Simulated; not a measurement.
**H7InN2OSi: a short trajectory**

Aim: follow H7InN2OSi for 50 steps with a Langevin thermostat (700 K) and see how far bonds stretch and how energy moves between motion and potential.

Program: an electronic-structure code, Gaussian basis. Level of theory: revPBE/def2-SVP. These are calculated values, not measurements.

**1. Structure used throughout**

An earlier PBE0-D4 in a triple-zeta def2 set relaxation fixed the geometry. In takes the def2 core potential; no spin-orbit term is included.

SMILES `[NH2][In]([NH2])[O][SiH3]`, 12 atoms, charge 0, spin multiplicity 1.

Atoms are counted from 1 here; the program's logs count them from 0.

Bond lengths: N1–In2 2.006 Å, N1–H6 1.010 Å, N1–H7 1.011 Å, In2–N3 2.010 Å, In2–O4 1.993 Å, N3–H8 1.011 Å, N3–H9 1.010 Å, O4–Si5 1.620 Å, Si5–H10 1.490 Å, Si5–H11 1.499 Å, Si5–H12 1.491 Å. Angles: In2–N1–H6 116.7°, In2–N1–H7 113.9°, H6–N1–H7 109.0°, N1–In2–N3 133.5°, N1–In2–O4 112.2°, N3–In2–O4 114.4°, In2–N3–H8 114.0°, In2–N3–H9 116.7°, H8–N3–H9 109.0°, In2–O4–Si5 135.9°, O4–Si5–H10 110.8°, O4–Si5–H11 111.7°, O4–Si5–H12 111.3°, H10–Si5–H11 107.4°, H10–Si5–H12 108.1°, H11–Si5–H12 107.3°.

**2. The run**

in.yaml

```yaml
crystal:
  periodic: [false, false, false]
  atoms:
    - {symbol: N, position_ang: [-1.997256, 0.098156, 2.005828]}
    - {symbol: In, position_ang: [-0.594619, -0.416206, 0.667308]}
    - {symbol: N, position_ang: [0.301560, -2.154082, 0.202629]}
    - {symbol: O, position_ang: [0.011691, 1.138379, -0.422017]}
    - {symbol: Si, position_ang: [1.170679, 1.406342, -1.521720]}
    - {symbol: H, position_ang: [-2.663167, -0.616167, 2.263119]}
    - {symbol: H, position_ang: [-2.497210, 0.944383, 1.769982]}
    - {symbol: H, position_ang: [1.201033, -2.046424, -0.246359]}
    - {symbol: H, position_ang: [0.384384, -2.834828, 0.944146]}
    - {symbol: H, position_ang: [1.982125, 2.601666, -1.156528]}
    - {symbol: H, position_ang: [2.109583, 0.243450, -1.630215]}
    - {symbol: H, position_ang: [0.591198, 1.635331, -2.876173]}
basis:
  gaussian: {orbitals: def2-SVP}
hamiltonian: {xc: {name: revPBE}}
md: {timestep: 0.5 fs, n_steps: 50, ensemble: nvt_langevin, temperature: 700, initial_velocities: maxwell_boltzmann, friction: 0.01, seed: 611}
```

Run with:

```
$ dft run in.yaml --threads 4 --pin off --events-out ev --progress --plain --max-ram 11315MiB
```

The log of the run:

```text
Functional definition: revPBE
  name "revPBE"
  cite "Zhang & Yang, Phys. Rev. Lett. 80, 890 (1998) doi:10.1103/PhysRevLett.80.890"
  cite "Perdew, Burke & Ernzerhof, Phys. Rev. Lett. 77, 3865 (1996) doi:10.1103/PhysRevLett.77.3865"
  parameter kappa = 1.245
  parameter beta = 0.06672455060314922
  exchange = pbe_x(kappa = kappa, mu = beta*pi^2/3)
  correlation = pbe_c(beta = beta)
1405 factors; their error is unknown
mean field evaluation 1: about -18162.3820 eV, gradient 1.1e2 eV
mean field evaluation 2: about -18055.6061 eV, gradient 2.1e2 eV
mean field evaluation 4: about -18183.0704 eV, gradient 3.3e1 eV
mean field evaluation 8: about -18185.2956 eV, gradient 2.2e-1 eV
mean field evaluation 16: about -18185.2255 eV, gradient 1.1e-3 eV
mean field -18185.22553657 eV, -668.2947120803 hartree, gradient 3.9e-5 eV, S^2 0.000000; 0 other end points of the search recorded, 0 dependent functions left out
the calculation of the forces begins
reference -18185.22560227 eV, -668.2947144949 hartree; 32, 32 occupied and 89, 89 virtual orbitals, 1405 factors
md step     0: t =     0.00 fs  T =   641.7 K  F+E_penalty+E_count = -18185.22553657 eV  E_kin = 0.995302 eV  (29 SCF iters)
these checks for a lower state are left out or cut short: starts, cluster_reference, orbital_swaps, neighbouring_geometries, increment
1405 factors; their error is unknown
mean field -18185.21701217 eV, -668.2943988144 hartree, gradient 5.9e-6 eV, S^2 0.000000; 0 other end points of the search recorded, 0 dependent functions left out
the calculation of the forces begins
reference -18185.21707794 eV, -668.2944012316 hartree; 32, 32 occupied and 89, 89 virtual orbitals, 1405 factors
md step     1: t =     0.50 fs  T =   648.4 K  F+E_penalty+E_count = -18185.21701217 eV  E_kin = 1.005718 eV  (32 SCF iters)
these checks for a lower state are left out or cut short: starts, cluster_reference, orbital_swaps, neighbouring_geometries, increment
1405 factors; their error is unknown
mean field evaluation 32: about -18185.1778 eV, gradient 7.4e-6 eV
mean field -18185.17778843 eV, -668.2929573687 hartree, gradient 7.4e-6 eV, S^2 0.000000; 0 other end points of the search recorded, 0 dependent functions left out
the calculation of the forces begins
reference -18185.17785429 eV, -668.2929597887 hartree; 32, 32 occupied and 89, 89 virtual orbitals, 1405 factors
md step     2: t =     1.00 fs  T =   611.6 K  F+E_penalty+E_count = -18185.17778843 eV  E_kin = 0.948631 eV  (32 SCF iters)
[... from here on, the SCF cycles and remarks between the steps are left out ...]
md step     3: t =     1.50 fs  T =   556.8 K  F+E_penalty+E_count = -18185.11857917 eV  E_kin = 0.863733 eV  (32 SCF iters)
md step     4: t =     2.00 fs  T =   502.2 K  F+E_penalty+E_count = -18185.04995568 eV  E_kin = 0.779007 eV  (31 SCF iters)
md step     5: t =     2.50 fs  T =   445.7 K  F+E_penalty+E_count = -18184.98455911 eV  E_kin = 0.691316 eV  (30 SCF iters)
md step     6: t =     3.00 fs  T =   434.0 K  F+E_penalty+E_count = -18184.93257010 eV  E_kin = 0.673132 eV  (31 SCF iters)
md step     7: t =     3.50 fs  T =   425.6 K  F+E_penalty+E_count = -18184.89933492 eV  E_kin = 0.660153 eV  (31 SCF iters)
md step     8: t =     4.00 fs  T =   433.1 K  F+E_penalty+E_count = -18184.88401231 eV  E_kin = 0.671784 eV  (32 SCF iters)
md step     9: t =     4.50 fs  T =   418.2 K  F+E_penalty+E_count = -18184.87844556 eV  E_kin = 0.648645 eV  (31 SCF iters)
md step    10: t =     5.00 fs  T =   437.1 K  F+E_penalty+E_count = -18184.87104430 eV  E_kin = 0.677931 eV  (31 SCF iters)
md step    11: t =     5.50 fs  T =   411.0 K  F+E_penalty+E_count = -18184.86073877 eV  E_kin = 0.637526 eV  (30 SCF iters)
md step    12: t =     6.00 fs  T =   416.0 K  F+E_penalty+E_count = -18184.84963411 eV  E_kin = 0.645333 eV  (30 SCF iters)
md step    13: t =     6.50 fs  T =   382.4 K  F+E_penalty+E_count = -18184.83581519 eV  E_kin = 0.593182 eV  (30 SCF iters)
md step    14: t =     7.00 fs  T =   414.8 K  F+E_penalty+E_count = -18184.82740891 eV  E_kin = 0.643340 eV  (30 SCF iters)
md step    15: t =     7.50 fs  T =   450.2 K  F+E_penalty+E_count = -18184.83039625 eV  E_kin = 0.698379 eV  (30 SCF iters)
md step    16: t =     8.00 fs  T =   483.5 K  F+E_penalty+E_count = -18184.84641590 eV  E_kin = 0.750009 eV  (30 SCF iters)
md step    17: t =     8.50 fs  T =   490.3 K  F+E_penalty+E_count = -18184.86876724 eV  E_kin = 0.760438 eV  (30 SCF iters)
md step    18: t =     9.00 fs  T =   513.0 K  F+E_penalty+E_count = -18184.89209165 eV  E_kin = 0.795669 eV  (30 SCF iters)
md step    19: t =     9.50 fs  T =   526.1 K  F+E_penalty+E_count = -18184.91470001 eV  E_kin = 0.816009 eV  (30 SCF iters)
md step    20: t =    10.00 fs  T =   556.8 K  F+E_penalty+E_count = -18184.92999677 eV  E_kin = 0.863632 eV  (30 SCF iters)
md step    21: t =    10.50 fs  T =   574.3 K  F+E_penalty+E_count = -18184.93325897 eV  E_kin = 0.890825 eV  (30 SCF iters)
md step    22: t =    11.00 fs  T =   582.3 K  F+E_penalty+E_count = -18184.92766302 eV  E_kin = 0.903290 eV  (30 SCF iters)
md step    23: t =    11.50 fs  T =   555.7 K  F+E_penalty+E_count = -18184.91730225 eV  E_kin = 0.862013 eV  (30 SCF iters)
md step    24: t =    12.00 fs  T =   535.9 K  F+E_penalty+E_count = -18184.90510788 eV  E_kin = 0.831244 eV  (30 SCF iters)
md step    25: t =    12.50 fs  T =   504.5 K  F+E_penalty+E_count = -18184.89696475 eV  E_kin = 0.782487 eV  (30 SCF iters)
md step    26: t =    13.00 fs  T =   518.4 K  F+E_penalty+E_count = -18184.89718177 eV  E_kin = 0.804121 eV  (30 SCF iters)
md step    27: t =    13.50 fs  T =   542.0 K  F+E_penalty+E_count = -18184.90595880 eV  E_kin = 0.840716 eV  (29 SCF iters)
md step    28: t =    14.00 fs  T =   546.7 K  F+E_penalty+E_count = -18184.92504057 eV  E_kin = 0.848020 eV  (30 SCF iters)
md step    29: t =    14.50 fs  T =   559.3 K  F+E_penalty+E_count = -18184.95388814 eV  E_kin = 0.867616 eV  (30 SCF iters)
md step    30: t =    15.00 fs  T =   575.3 K  F+E_penalty+E_count = -18184.98725002 eV  E_kin = 0.892407 eV  (30 SCF iters)
md step    31: t =    15.50 fs  T =   573.4 K  F+E_penalty+E_count = -18185.01627646 eV  E_kin = 0.889400 eV  (30 SCF iters)
md step    32: t =    16.00 fs  T =   582.7 K  F+E_penalty+E_count = -18185.03494873 eV  E_kin = 0.903767 eV  (31 SCF iters)
md step    33: t =    16.50 fs  T =   609.7 K  F+E_penalty+E_count = -18185.03750011 eV  E_kin = 0.945661 eV  (32 SCF iters)
md step    34: t =    17.00 fs  T =   611.2 K  F+E_penalty+E_count = -18185.02191016 eV  E_kin = 0.948076 eV  (31 SCF iters)
md step    35: t =    17.50 fs  T =   615.1 K  F+E_penalty+E_count = -18184.99602663 eV  E_kin = 0.954044 eV  (32 SCF iters)
md step    36: t =    18.00 fs  T =   627.3 K  F+E_penalty+E_count = -18184.97447942 eV  E_kin = 0.972957 eV  (32 SCF iters)
md step    37: t =    18.50 fs  T =   582.0 K  F+E_penalty+E_count = -18184.96265630 eV  E_kin = 0.902738 eV  (31 SCF iters)
md step    38: t =    19.00 fs  T =   587.6 K  F+E_penalty+E_count = -18184.95961535 eV  E_kin = 0.911434 eV  (29 SCF iters)
md step    39: t =    19.50 fs  T =   554.2 K  F+E_penalty+E_count = -18184.96145722 eV  E_kin = 0.859670 eV  (31 SCF iters)
md step    40: t =    20.00 fs  T =   551.8 K  F+E_penalty+E_count = -18184.95950906 eV  E_kin = 0.855833 eV  (33 SCF iters)
md step    41: t =    20.50 fs  T =   572.6 K  F+E_penalty+E_count = -18184.95150496 eV  E_kin = 0.888168 eV  (32 SCF iters)
md step    42: t =    21.00 fs  T =   604.9 K  F+E_penalty+E_count = -18184.93623664 eV  E_kin = 0.938324 eV  (32 SCF iters)
md step    43: t =    21.50 fs  T =   570.5 K  F+E_penalty+E_count = -18184.91415998 eV  E_kin = 0.884960 eV  (32 SCF iters)
md step    44: t =    22.00 fs  T =   547.5 K  F+E_penalty+E_count = -18184.89477228 eV  E_kin = 0.849251 eV  (31 SCF iters)
md step    45: t =    22.50 fs  T =   537.5 K  F+E_penalty+E_count = -18184.88357130 eV  E_kin = 0.833803 eV  (32 SCF iters)
md step    46: t =    23.00 fs  T =   563.2 K  F+E_penalty+E_count = -18184.87974217 eV  E_kin = 0.873580 eV  (32 SCF iters)
md step    47: t =    23.50 fs  T =   563.7 K  F+E_penalty+E_count = -18184.88507511 eV  E_kin = 0.874299 eV  (32 SCF iters)
md step    48: t =    24.00 fs  T =   597.1 K  F+E_penalty+E_count = -18184.90238726 eV  E_kin = 0.926108 eV  (32 SCF iters)
md step    49: t =    24.50 fs  T =   629.3 K  F+E_penalty+E_count = -18184.93121470 eV  E_kin = 0.976133 eV  (31 SCF iters)
these checks for a lower state are left out or cut short: starts, cluster_reference, orbital_swaps, neighbouring_geometries, increment
1405 factors; their error is unknown
mean field -18184.96351120 eV, -668.2850828254 hartree, gradient 1.0e-5 eV, S^2 0.000000; 0 other end points of the search recorded, 0 dependent functions left out
the calculation of the forces begins
reference -18184.96357823 eV, -668.2850852888 hartree; 32, 32 occupied and 89, 89 virtual orbitals, 1405 factors
1405 factors; their error is unknown
mean field evaluation 416: about -18184.1000 eV, gradient 1.9e1 eV
mean field -18184.96351120 eV, -668.2850828254 hartree, gradient 1.1e-5 eV, S^2 0.000000; 1 other end points of the search recorded, 0 dependent functions left out
the calculation of the forces begins
reference -18184.96357823 eV, -668.2850852888 hartree; 32, 32 occupied and 89, 89 virtual orbitals, 1405 factors
md step    50: t =    25.00 fs  T =   636.7 K  F+E_penalty+E_count = -18184.96351120 eV  E_kin = 0.987621 eV  (31 SCF iters)
Total energy: -18184.96357823 eV, -668.2850852888 hartree
Atom 0 at    -2.184952    -0.298074     2.007108 Å, force     0.884659    -0.409706    -0.376192 eV/Å
Atom 1 at    -0.608941    -0.414261     0.634862 Å, force    -0.880136    -1.117111     0.841331 eV/Å
Atom 2 at     0.348895    -2.228780     0.253517 Å, force     0.340858     1.416674    -0.676108 eV/Å
Atom 3 at    -0.005261     1.247180    -0.287109 Å, force     1.162545     0.678281    -0.810479 eV/Å
Atom 4 at     1.227884     1.575047    -1.434090 Å, force    -0.957070     0.142638     0.030081 eV/Å
Atom 5 at    -2.580554    -1.188976     2.356600 Å, force    -0.036090     0.745297    -0.183037 eV/Å
Atom 6 at    -2.732670     0.553848     2.150134 Å, force    -0.110971    -0.278206     0.047538 eV/Å
Atom 7 at     0.493354    -2.372975    -0.764728 Å, force    -0.106528    -0.439359     0.767981 eV/Å
Atom 8 at     0.158308    -3.043515     0.822371 Å, force    -0.268805    -0.500971    -0.125365 eV/Å
Atom 9 at     1.958480     2.893575    -1.046452 Å, force    -0.301210    -0.677723    -0.220168 eV/Å
Atom 10 at     2.273969     0.440201    -1.614389 Å, force    -0.430123     0.473468     0.127771 eV/Å
Atom 11 at     0.446911     1.766378    -2.781262 Å, force     0.702870    -0.033281     0.576647 eV/Å
Dipole moment:    -0.248458    -0.440368     0.128840 e Å
```

Run time: 50 s. Hardware: 4 threads of Intel Xeon Platinum 8488C, shared host.

**3. The trajectory**

Every 4 steps, with energies from the start:

| time (fs) | T (K) | potential (meV) | Si5–H10 (Å) |
| --- | --- | --- | --- |
| 0.0 | 642 | 0.0 | 1.490 |
| 2.0 | 502 | 175.6 | 1.556 |
| 4.0 | 433 | 341.5 | 1.592 |
| 6.0 | 416 | 375.9 | 1.587 |
| 8.0 | 484 | 379.1 | 1.549 |
| 10.0 | 557 | 295.5 | 1.480 |
| 12.0 | 536 | 320.4 | 1.433 |
| 14.0 | 547 | 300.5 | 1.432 |
| 16.0 | 583 | 190.6 | 1.479 |
| 18.0 | 627 | 251.1 | 1.549 |
| 20.0 | 552 | 266.0 | 1.595 |
| 22.0 | 548 | 330.8 | 1.607 |
| 24.0 | 597 | 323.2 | 1.582 |

Positions (Å) and forces (eV/Å) at 25.0 fs:

```xyz
12

N    -2.185   -0.298    2.007    0.885   -0.410   -0.376
In   -0.609   -0.414    0.635   -0.880   -1.117    0.841
N     0.349   -2.229    0.254    0.341    1.417   -0.676
O    -0.005    1.247   -0.287    1.163    0.678   -0.810
Si    1.228    1.575   -1.434   -0.957    0.143    0.030
H    -2.581   -1.189    2.357   -0.036    0.745   -0.183
H    -2.733    0.554    2.150   -0.111   -0.278    0.048
H     0.493   -2.373   -0.765   -0.107   -0.439    0.768
H     0.158   -3.044    0.822   -0.269   -0.501   -0.125
H     1.958    2.894   -1.046   -0.301   -0.678   -0.220
H     2.274    0.440   -1.614   -0.430    0.473    0.128
H     0.447    1.766   -2.781    0.703   -0.033    0.577
```

**4. What came out**

| quantity | value |
| --- | --- |
| length | 50 steps of 0.5 fs |
| temperature, first and last frame | 642, 637 K |
| temperature, second half | mean 576 K, from 504 to 637 K |
| swing of the potential | 398 meV |
| range of Si5–H10 | 1.427 to 1.607 Å |

What this shows: The temperature starts at 642 K and ranges from 382 to 648 K; in so small a system it swings widely. Si5–H10 swings most, by 0.18 Å; no bond breaks. A run of 25 fs gives no averages.
